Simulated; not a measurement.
Crystal: Mn2FeSe3.

```
Se Fe Mn
1.0
     3.52575    0.00000    0.00000
    -1.76287    3.05339    0.00000
     0.00000    0.00000    8.56452
Se Fe Mn
3 1 2
Cartesian
  0.0000 0.0000 4.2823
  1.7629 1.0178 7.1891
  0.0000 2.0356 1.3754
  0.0000 0.0000 0.0000
  1.7629 1.0178 2.8538
  0.0000 2.0356 5.7107
```

The cell comes from a database or a generator and needn't be the stable form of this composition.

Base run:

- Program: an electronic-structure code
- Functional: PBE
- Potentials or basis: built-in PAW
- Cutoff: 420 eV (not typed: the program's choice for these potentials)
- k mesh: 7 × 7 × 3
- Occupations: fermi-dirac, width 0.05 eV
- Spin: collinear spin, ferromagnetic start
- Starting moments: [0.0, 0.0, 0.0, 4.5, 6.0, 6.0] μB
- Fixed moment: 16.5 μB

Its results: pressure 44.3 GPa; site moments Se +0.38, +0.49; Fe +3.95; Mn +4.33 μB; largest force 0.261 eV/Å.

Problem. After a change of settings the same cell gave: pressure 31.4 GPa; site moments Se +0.24, +0.28; Fe +3.36; Mn +4.11 μB; largest force 0.405 eV/Å. Which change was it?
A. fixed moment from 16.5 μB to 13.8 μB; moments at the start from [0.0, 0.0, 0.0, 4.5, 6.0, 6.0] to [0.0, 0.0, 0.0, 3.76, 5.02, 5.02]
B. fixed moment from 16.5 μB to 8.2 μB; moments at the start from [0.0, 0.0, 0.0, 4.5, 6.0, 6.0] to [0.0, 0.0, 0.0, 2.24, 2.98, 2.98]
C. fixed moment from 16.5 μB to 2.8 μB; moments at the start from [0.0, 0.0, 0.0, 4.5, 6.0, 6.0] to [0.0, 0.0, 0.0, 0.76, 1.02, 1.02]
D. fixed moment from 16.5 μB to 5.5 μB; moments at the start from [0.0, 0.0, 0.0, 4.5, 6.0, 6.0] to [0.0, 0.0, 0.0, 1.5, 2.0, 2.0]

Solution. A.

Caveats: the pressure on the cell as given is tens of GPa; the total moment is fixed, so each spin has its own Fermi level; only a ferromagnetic start was run, and an antiferromagnetic order may lie lower in energy; the thresholds are loose for stress.

Timing: 7 timed runs behind this (PBE single point; inputs of 6 atoms) took 8.8 to 14 s of wall time each (median 10 s), on 2 threads of Arm Neoverse V2. Launch command: `dft run input.yaml --threads 2 --pin off --max-ram 5632MiB --backend cpu --events-out ev --progress --plain --runs-dir out`. The hosts were shared with other jobs. The program was a development build.
